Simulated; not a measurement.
# Co3Ge2: energy against volume

This session on Co3Ge2 sets out to follow the energy without spin against volume.

Program: an electronic-structure code. Level of theory: DFT r2SCAN, scalar-relativistic, plane waves, PAW. These are calculated values, not measurements.

2 further runs of the same task are left out: 2 that didn't finish. Runs told in other sessions of the task aren't counted.

### 1 Starting point

Symmetry: P-6m2, No. 187, hexagonal system. The conventional cell has a = 3.902 Å, b = 3.902 Å, c = 4.840 Å, α = 90.00°, β = 90.00°, γ = 120.00°. Co (site symmetry 3m) is surrounded by 5 Co at 2.35 to 2.58 Å and 6 Ge at 2.54 to 2.58 Å. Co (site symmetry -6m2) has 5 Ge at 2.25 to 2.42 Å and 6 Co at 2.58 Å in its first shell of neighbours. Ge (site symmetry -6m2) is surrounded by 8 Co at 2.42 to 2.54 Å. Ge (site symmetry -6m2) is surrounded by 9 Co at 2.25 to 2.58 Å.

Structure file:

```cif
data_structure
_symmetry_space_group_name_H-M 'P 1'
_symmetry_Int_Tables_number 1
_cell_length_a 3.9024
_cell_length_b 3.9024
_cell_length_c 4.8403
_cell_angle_alpha 90.000
_cell_angle_beta 90.000
_cell_angle_gamma 120.000
_cell_volume 63.84
loop_
_atom_site_label
_atom_site_type_symbol
_atom_site_fract_x
_atom_site_fract_y
_atom_site_fract_z
_atom_site_occupancy
Co1 Co 0.66667 0.33333 0.24227 1
Co2 Co 0.66667 0.33333 0.75773 1
Co3 Co 0.00000 0.00000 0.50000 1
Ge1 Ge 0.00000 0.00000 0.00000 1
Ge2 Ge 0.33333 0.66667 0.50000 1
```

Source of the structure: the Materials Project (structure only). It is taken as it stands there.

### 2 The base run, which the others are set against

input.yaml

```yaml
crystal:
  lattice:
    - [3.9024008337, 0.0, 0.0]
    - [-1.9512004168, 3.3795782577, 0.0]
    - [0.0, 0.0, 4.84032033]
  atoms:
    - { symbol: Co, position: [0.66666667, 0.33333333, 0.24226979], spin: 1.53 }
    - { symbol: Co, position: [0.66666667, 0.33333333, 0.75773021], spin: 1.53 }
    - { symbol: Co, position: [0.0, 0.0, 0.5], spin: 0.73 }
    - { symbol: Ge, position: [0.0, 0.0, 0.0] }
    - { symbol: Ge, position: [0.33333333, 0.66666667, 0.5] }
basis:
  ecutwfc: 500
kpoints:
  mp_grid: { grid: [12, 12, 8] }
hamiltonian:
  xc: r2scan
scf:
  occupations: { method: gaussian, width: 0.1 }
output:
  forces: true
  stress: true
  eigenvalues: true
  populations: true
  write_density: true
  write_potential: true
  elf: true
  volumetric_format: npy
magnetization:
  spin_polarized: true
```


### 3 V/V0 = 0.8, start: no spin polarisation

input.yaml

```yaml
crystal:
  lattice:
    - [3.6226680268, 0.0, 0.0]
    - [-1.8113340134, 3.1373225407, 0.0]
    - [0.0, 0.0, 4.493355359]
  atoms:
    - { symbol: Co, position: [0.6666666667, 0.3333333333, 0.24226979] }
    - { symbol: Co, position: [0.6666666667, 0.3333333333, 0.75773021] }
    - { symbol: Co, position: [0.0, 0.0, 0.5] }
    - { symbol: Ge, position: [0.0, 0.0, 0.0] }
    - { symbol: Ge, position: [0.3333333333, 0.6666666667, 0.5] }
basis:
  ecutwfc: 500
kpoints:
  mp_grid: { grid: [12, 12, 8] }
hamiltonian:
  xc: r2scan
scf:
  occupations: { method: gaussian, width: 0.1 }
  lower_state_search: "off"
output:
  forces: true
  stress: true
  eigenvalues: true
  write_density: true
  write_potential: true
  elf: true
  volumetric_format: npy
```

Started as:

```console
dft run input.yaml --threads 1 --pin off --max-ram 2560MiB --backend cpu --events-out ev --progress --plain --runs-dir out
```

Log:

```text
Warning: RAYON_NUM_THREADS=1 ignored (pool sized by the plan → 1); use --threads N
Engine: dft, x86_64-unknown-linux-gnu
Pseudopotentials: kind: paw
Pseudopotential: Co, paw, valence charge 17, recommended cutoff 500 eV (meta_gga), Co.paw
Pseudopotential: Ge, paw, valence charge 14, recommended cutoff 500 eV (meta_gga), Ge.paw
Functional definition: r2SCAN
  parameter k0 = 0.174
  parameter k1 = 0.065
  parameter a1 = 4.9479
  exchange = r2scan_x(k0 = k0, k1 = k1, a1 = a1)
  correlation = r2scan_c
Crystal: 5 atoms, lattice volume = 51.069 Å³
Basis set: ecut = 500 eV, 1301 PW (Γ), exchange–correlation on 108×108×144 points (64 copies of the dense FFT grid, shifted against one another)
Bands: 48, of which v1, the nominal top of the filled ones, is band 40 counted from 1 (39 counted from 0)
Symmetry: 12 space group operations
Space group: P-6m2 (ITA 187), of the structure as read, at distance tolerance 3.7e-5 Å
k-points: 95 of 1152 (time reversal used)
Non-local potential: Co, projectors of the file, l = 0: 3, l = 1: 2, l = 2: 3, l = 3: 1
Non-local potential: Ge, projectors of the file, l = 0: 2, l = 1: 2, l = 2: 3, l = 3: 1
PAW form: soft (Blöchl's): semilocal exchange-correlation on the pseudo side does not see the compensation charge
PAW frozen core: Co, regenerated for the run's functional (the file was generated under x = pbe(κ = 0.804, μ = 0.2195149727645171), c = pbe(β = 0.06672455060314922))
PAW frozen core: Ge, regenerated for the run's functional (the file was generated under x = pbe(κ = 0.804, μ = 0.2195149727645171), c = pbe(β = 0.06672455060314922))
PAW one-centre angular grid: Co, 590 points (default); XC on 160 Gauss nodes
PAW one-centre angular grid: Ge, 590 points (default); XC on 160 Gauss nodes
Initial density: superposition of atomic densities (neutral atoms: chi_scale 0, normalization atom), corrected by the library's trained network
Initial wavefunctions: pseudopotential atomic-orbital guess
Functional: x = r2scan, c = r2scan; τ floored in thin density (d = 2e-4 eV/Å³)
SCF iter   1: F=-23998.018197 eV  HF=-23997.842115 eV  |F-HF|=1.76e-1  |Δ(HF+E_count)|=         —  Δρ=1.83e-2  dr2=9.12e-2  dr2_τ=2.04e-1  ethr=1.77e-3  ⟨swp⟩=6.0  Hψ=16707  notcnv=0  defer=19
preconditioner: auto → Kerker (q_TF=auto, 2.934 Å⁻¹)  [metal: Δε(μ)=0.007 eV  Ē_g=16.852 eV  σ=0.100 eV  W_gap=0.04  n_scr=22 (ndim 8)  ℏωp=38.5 eV  f_vac=0.006  D(μ)=5.58/eV (n_scr^D=72)]
SCF iter   2: F=-23997.932200 eV  HF=-23998.073870 eV  |F-HF|=1.42e-1  |Δ(HF+E_count)|=   2.32e-1  Δρ=2.14e-2  dr2=1.68e-1  dr2_τ=2.00e-3  ethr=1.15e-4  ⟨swp⟩=2.0  Hψ=10022  notcnv=0  defer=238
SCF iter   3: F=-23997.728977 eV  HF=-23998.088860 eV  |F-HF|=3.60e-1  |Δ(HF+E_count)|=   1.50e-2  Δρ=3.15e-2  dr2=3.94e-1  dr2_τ=2.53e-3  ethr=1.15e-4  ⟨swp⟩=2.0  Hψ=6670  notcnv=0  defer=238  recentre
SCF iter   4: F=-23998.067619 eV  HF=-23998.068296 eV  |F-HF|=6.77e-4  |Δ(HF+E_count)|=   2.06e-2  Δρ=5.83e-3  dr2=1.15e-2  dr2_τ=4.47e-4  ethr=1.15e-4  ⟨swp⟩=2.0  Hψ=6296  notcnv=0  defer=238
SCF iter   5: F=-23998.072480 eV  HF=-23998.072615 eV  |F-HF|=1.36e-4  |Δ(HF+E_count)|=   4.32e-3  Δρ=2.86e-3  dr2=2.21e-3  dr2_τ=5.32e-5  ethr=1.45e-5  ⟨swp⟩=2.0  Hψ=6611  notcnv=0  defer=238
SCF iter   6: F=-23998.072918 eV  HF=-23998.073289 eV  |F-HF|=3.71e-4  |Δ(HF+E_count)|=   6.74e-4  Δρ=1.10e-3  dr2=7.68e-4  dr2_τ=2.41e-5  ethr=2.80e-6  ⟨swp⟩=2.8  Hψ=8208  notcnv=0  defer=238
SCF iter   7: F=-23998.073199 eV  HF=-23998.073373 eV  |F-HF|=1.74e-4  |Δ(HF+E_count)|=   8.42e-5  Δρ=9.64e-4  dr2=3.95e-4  dr2_τ=1.19e-5  ethr=9.73e-7  ⟨swp⟩=2.5  Hψ=8107  notcnv=0  defer=238
SCF iter   8: F=-23998.073241 eV  HF=-23998.073382 eV  |F-HF|=1.41e-4  |Δ(HF+E_count)|=   8.78e-6  Δρ=8.21e-4  dr2=2.40e-4  dr2_τ=2.93e-6  ethr=5.00e-7  ⟨swp⟩=1.2  Hψ=4718  notcnv=0  defer=238
SCF iter   9: F=-23998.073375 eV  HF=-23998.073379 eV  |F-HF|=4.30e-6  |Δ(HF+E_count)|=   2.17e-6  Δρ=1.31e-4  dr2=8.17e-6  dr2_τ=7.28e-8  ethr=3.04e-7  ⟨swp⟩=2.2  Hψ=6925  notcnv=0  defer=238
SCF iter  10: F=-23998.073352 eV  HF=-23998.073365 eV  |F-HF|=1.32e-5  |Δ(HF+E_count)|=   1.43e-5  Δρ=1.87e-4  dr2=1.41e-5  dr2_τ=9.78e-8  ethr=1.03e-8  ⟨swp⟩=2.0  Hψ=7051  notcnv=0  defer=238
SCF iter  11: F=-23998.073363 eV  HF=-23998.073365 eV  |F-HF|=1.15e-6  |Δ(HF+E_count)|=   5.77e-7  Δρ=5.84e-5  dr2=1.33e-6  dr2_τ=1.35e-8  ethr=1.03e-8  ⟨swp⟩=1.9  Hψ=5112  notcnv=0  defer=238
SCF iter  12: F=-23998.073364 eV  HF=-23998.073365 eV  |F-HF|=1.08e-6  |Δ(HF+E_count)|=   1.58e-8  Δρ=5.45e-5  dr2=1.20e-6  dr2_τ=1.77e-8  ethr=1.68e-9  ⟨swp⟩=2.0  Hψ=4812  notcnv=0  defer=238
SCF iter  13: F=-23998.073364 eV  HF=-23998.073365 eV  |F-HF|=1.56e-7  |Δ(HF+E_count)|=   5.49e-8  Δρ=2.12e-5  dr2=1.82e-7  dr2_τ=3.17e-9  ethr=1.52e-9  ⟨swp⟩=1.0  Hψ=4322  notcnv=0  defer=238
SCF iter  14: F=-23998.073365 eV  HF=-23998.073365 eV  |F-HF|=2.46e-8  |Δ(HF+E_count)|=   5.45e-9  Δρ=8.76e-6  dr2=2.85e-8  dr2_τ=3.31e-10  ethr=1.27e-10  ⟨swp⟩=13.5  Hψ=29921  notcnv=0
SCF 1 converged in 14 iterations: F = -23998.073365 eV  dr2 = 2.85e-8
SCF converged after 14 iterations
Free energy (F): -23998.073365 eV
Harris-Foulkes:  -23998.073365 eV  (|F-HF|=2.46e-8)
Internal energy: -23998.045330 eV  (E = F + TS)
E sigma→0 (E₀):  -23998.059347 eV
Entropy (-TS):   -0.028034 eV (-5.607 meV/atom)
Fermi energy:    20.858669 eV
--- Per-component energies (eV) ---
  E_band       = -671.425619
  E_kinetic    = 1628.999731
  E_local      = -12489.499143  (includes V_loc(G=0)·N_el)
  E_nonlocal   = 2232.090273
  E_hartree    = 5480.394498
  E_xc         = -625.509952
  E_vxc        = -847.718143  (∫ρ·V_xc dr)
  E_paw        = -8658.701378  (= ΣΔE_a)
  E_vpaw       = -2209.512389  (= ΣTr[D̂ρ^β])
  E_aug_tail   = 0.000118  (compensation charges beyond the density's cutoff)
  E_vtau       = 53.430174  (kinetic-family band-sum trace: ∫τ·v_τ [+ j·A + Jᵃ·Aᵃ] dr)
  E_ewald      = -11562.762327
  E_core_change = -3.057150  (= ΣΔE_core)
  E_smearing   = -0.028034  (= −TS)
  E_closure    = -0.000000  (closes the sum)
  Σ components = -23998.073365   (vs F -23998.073365, Δ=0.00e0)
--- Forces (eV/Å), atoms counted from 1 ---
  atom   1  Co     0.00000000    -0.00000000     0.28585121
  atom   2  Co     0.00000000    -0.00000000    -0.28585121
  atom   3  Co     0.00000000     0.00000000     0.00000000
  atom   4  Ge    -0.00000000     0.00000000     0.00000000
  atom   5  Ge     0.00000000    -0.00000000     0.00000000
  max |Σ_I F_I| component: 1.94e-16 eV/Å
--- Stress (GPa, compression-positive) ---
       61.131661       0.000000      -0.000000
        0.000000      61.131661      -0.000000
       -0.000000      -0.000000      65.395165
  P = ⅓ Tr σ = 62.5528 GPa (625.528 kbar)
--- Band table (eV; the first three rows and the last of 95) ---
  k-point 0: bands = ["-77.7589", "-77.5068", "-77.4392", "-39.8231", "-39.7289", "-39.7289", "-39.6734", "-39.2896", "-39.2803", "-39.2803", "-39.2415", "-39.2415", "-4.5609", "-4.5320", "-4.5320", "-4.4923", "-4.4923", "-4.3296", "-4.2720", "-4.2720", "-4.2571", "-4.2571", "6.1052", "12.1289", "13.8704", "14.8895", "14.8895", "16.7597", "17.3172", "17.3172", "17.3579", "17.3579", "18.5902", "18.5902", "20.1351", "20.1351", "20.2711", "21.0208", "21.0208", "22.6886", "24.2280", "24.2280", "25.7507", "26.3928", "26.3928", "26.8144", "28.9843", "28.9843"]
  k-point 1: bands = ["-77.7588", "-77.5048", "-77.4414", "-39.8058", "-39.7287", "-39.7287", "-39.6725", "-39.3085", "-39.2804", "-39.2804", "-39.2417", "-39.2417", "-4.5606", "-4.5313", "-4.5313", "-4.4928", "-4.4928", "-4.3262", "-4.2728", "-4.2728", "-4.2564", "-4.2564", "6.2252", "11.4464", "14.4185", "14.9301", "14.9301", "16.8925", "17.0154", "17.0154", "17.6443", "17.6443", "18.5566", "18.5566", "20.1553", "20.1553", "20.2554", "20.9418", "20.9418", "22.7225", "24.4060", "24.4060", "25.8118", "26.4226", "26.4226", "26.6183", "28.8058", "28.8058"]
  k-point 2: bands = ["-77.7585", "-77.4992", "-77.4473", "-39.7593", "-39.7280", "-39.7280", "-39.6677", "-39.3617", "-39.2805", "-39.2805", "-39.2422", "-39.2422", "-4.5598", "-4.5293", "-4.5293", "-4.4942", "-4.4942", "-4.3181", "-4.2741", "-4.2741", "-4.2550", "-4.2550", "6.5785", "10.3043", "15.0415", "15.0415", "15.1555", "16.6943", "16.6943", "17.2614", "17.9258", "17.9258", "18.4793", "18.4793", "20.1096", "20.2032", "20.2032", "20.7471", "20.7471", "22.8711", "24.8764", "24.8764", "25.8663", "26.4790", "26.5004", "26.5004", "28.4424", "28.4424"]
  k-point 94: bands = ["-77.7536", "-77.4877", "-77.4630", "-39.7487", "-39.7466", "-39.6945", "-39.6318", "-39.4491", "-39.2833", "-39.2660", "-39.2573", "-39.2290", "-4.5380", "-4.5314", "-4.5269", "-4.5168", "-4.5008", "-4.2922", "-4.2855", "-4.2812", "-4.2474", "-4.2452", "10.3614", "11.1722", "13.4036", "14.2223", "14.7637", "15.2267", "16.3387", "17.6475", "17.7489", "18.1184", "18.2377", "18.4913", "18.9039", "19.1952", "19.5393", "20.2544", "20.2625", "20.5631", "20.8883", "20.9019", "22.1359", "28.5095", "29.8671", "31.2509", "31.9419", "32.2981"]
```

It took 77 s on 1 thread of Oxide Virtual Turin-like (Zen 5), shared host; peak memory 0.59 GiB.

Density in a lattice plane of the grid's cell (edges 3.62 and 4.49 Å, at 1.000 of the third edge), which holds Co and Ge.

Ten even steps from ' ' (0.22 e/Å³) to '@' (56.91 e/Å³):
```
++--..                              ..--
....                                  ..
                                        
                                        
                                        
                                        
                                        
....                                  ..
**==::                              ::==
@@**::                              ::**
**==::                              ::==
....                                  ..
                                        
                                        
                                        
                                        
                                        
....                                  ..
++--..                              ..--
@@**::                              ::**
```
Columns run along the first of these edges and rows up along the second, over one cell in 20 and 20 even steps from the bottom left corner. Atoms in the plane (fractional): Co at (1.00, 0.50), Ge at (1.00, 0.00).

ELF in the same plane.

Values, 12 rows by 10 columns:
```
0.03 0.13 0.34 0.43 0.34 0.26 0.34 0.43 0.34 0.13
0.32 0.36 0.41 0.36 0.20 0.16 0.20 0.36 0.41 0.36
0.33 0.35 0.39 0.31 0.21 0.18 0.21 0.31 0.39 0.35
0.28 0.21 0.22 0.35 0.32 0.29 0.32 0.35 0.22 0.21
0.80 0.54 0.20 0.33 0.44 0.42 0.44 0.33 0.20 0.54
0.98 0.83 0.26 0.31 0.46 0.44 0.46 0.31 0.26 0.83
0.80 0.54 0.20 0.33 0.44 0.42 0.44 0.33 0.20 0.54
0.28 0.21 0.22 0.35 0.32 0.29 0.32 0.35 0.22 0.21
0.33 0.35 0.39 0.31 0.21 0.18 0.21 0.31 0.39 0.35
0.32 0.36 0.41 0.36 0.20 0.16 0.20 0.36 0.41 0.36
0.03 0.13 0.34 0.43 0.34 0.26 0.34 0.43 0.34 0.13
0.26 0.03 0.29 0.45 0.44 0.37 0.44 0.45 0.30 0.03
```
Columns run along the first of these edges and rows up along the second, over one cell in 10 and 12 even steps from the bottom left corner. Atoms in the plane (fractional): Co at (1.00, 0.50), Ge at (1.00, 0.00).

Both are smooth fields of the valence electrons: close to the nuclei they are not physical.

The highest ELF values outside the cores: 0.56 beside Ge, off the lines to its neighbours, 1.2 Å from Ge.

This run gives -4799.6119 eV/atom at zero smearing, pressure 62.55 GPa, largest force 0.286 eV/Å and no gap on the mesh.

### 4 V/V0 = 0.86, start: no spin polarisation

Changes to input.yaml since step 3:

```diff
@@ -2,5 +2,5 @@
   lattice:
-    - [3.6226680268, 0.0, 0.0]
-    - [-1.8113340134, 3.1373225407, 0.0]
-    - [0.0, 0.0, 4.493355359]
+    - [3.7110604284, 0.0, 0.0]
+    - [-1.8555302142, 3.213872606, 0.0]
+    - [0.0, 0.0, 4.6029923637]
   atoms:
@@ -24,5 +24 @@
   eigenvalues: true
-  write_density: true
-  write_potential: true
-  elf: true
-  volumetric_format: npy
```

Started as:

```console
dft run input.yaml --threads 1 --pin off --max-ram 2560MiB --backend cpu --events-out ev --progress --plain --runs-dir out
```

Log (excerpt; [...] marks lines left out):

```text
Warning: RAYON_NUM_THREADS=1 ignored (pool sized by the plan → 1); use --threads N
[...]
Pseudopotentials: kind: paw
Pseudopotential: Co, paw, valence charge 17, recommended cutoff 500 eV (meta_gga), Co.paw
Pseudopotential: Ge, paw, valence charge 14, recommended cutoff 500 eV (meta_gga), Ge.paw
Functional definition: r2SCAN
[...]
Crystal: 5 atoms, lattice volume = 54.899 Å³
Basis set: ecut = 500 eV, 1397 PW (Γ), exchange–correlation on 120×120×144 points (64 copies of the dense FFT grid, shifted against one another)
Bands: 48, of which v1, the nominal top of the filled ones, is band 40 counted from 1 (39 counted from 0)
Symmetry: 12 space group operations
Space group: P-6m2 (ITA 187), of the structure as read, at distance tolerance 3.8e-5 Å
k-points: 95 of 1152 (time reversal used)
[...]
SCF iter   1: F=-23999.136045 eV  HF=-23999.000470 eV  |F-HF|=1.36e-1  |Δ(HF+E_count)|=         —  Δρ=1.82e-2  dr2=1.02e-1  dr2_τ=1.63e-1  ethr=1.77e-3  ⟨swp⟩=6.0  Hψ=16637  notcnv=0  defer=7
[...]
SCF iter  13: F=-23999.203148 eV  HF=-23999.203148 eV  |F-HF|=4.70e-8  |Δ(HF+E_count)|=   5.14e-8  Δρ=1.08e-5  dr2=4.22e-8  dr2_τ=1.65e-9  ethr=1.27e-10  ⟨swp⟩=8.7  Hψ=19142  notcnv=0
[...]
SCF converged after 13 iterations
Free energy (F): -23999.203148 eV
[...]
E sigma→0 (E₀):  -23999.187952 eV
Entropy (-TS):   -0.030391 eV (-6.078 meV/atom)
Fermi energy:    19.138076 eV
[...]
--- Forces (eV/Å), atoms counted from 1 ---
  atom   1  Co     0.00000000     0.00000000     0.30679502
  atom   2  Co     0.00000000     0.00000000    -0.30679502
  atom   3  Co    -0.00000000     0.00000000     0.00000000
  atom   4  Ge     0.00000000    -0.00000000     0.00000000
  atom   5  Ge     0.00000000     0.00000000     0.00000000
[...]
--- Stress (GPa, compression-positive) ---
       32.379053      -0.000000       0.000000
        0.000000      32.379053       0.000000
        0.000000       0.000000      36.303716
  P = ⅓ Tr σ = 33.6873 GPa (336.873 kbar)
--- Band table (eV; the first three rows and the last of 95) ---
[...]
```

Wall time 46 s (1 thread of Oxide Virtual Turin-like (Zen 5), shared host); peak memory 0.63 GiB.

Read-out: -4799.8376 eV/atom at zero smearing, pressure 33.69 GPa, largest force 0.307 eV/Å and no gap on the mesh.

(Continued in part 2 of 2.)
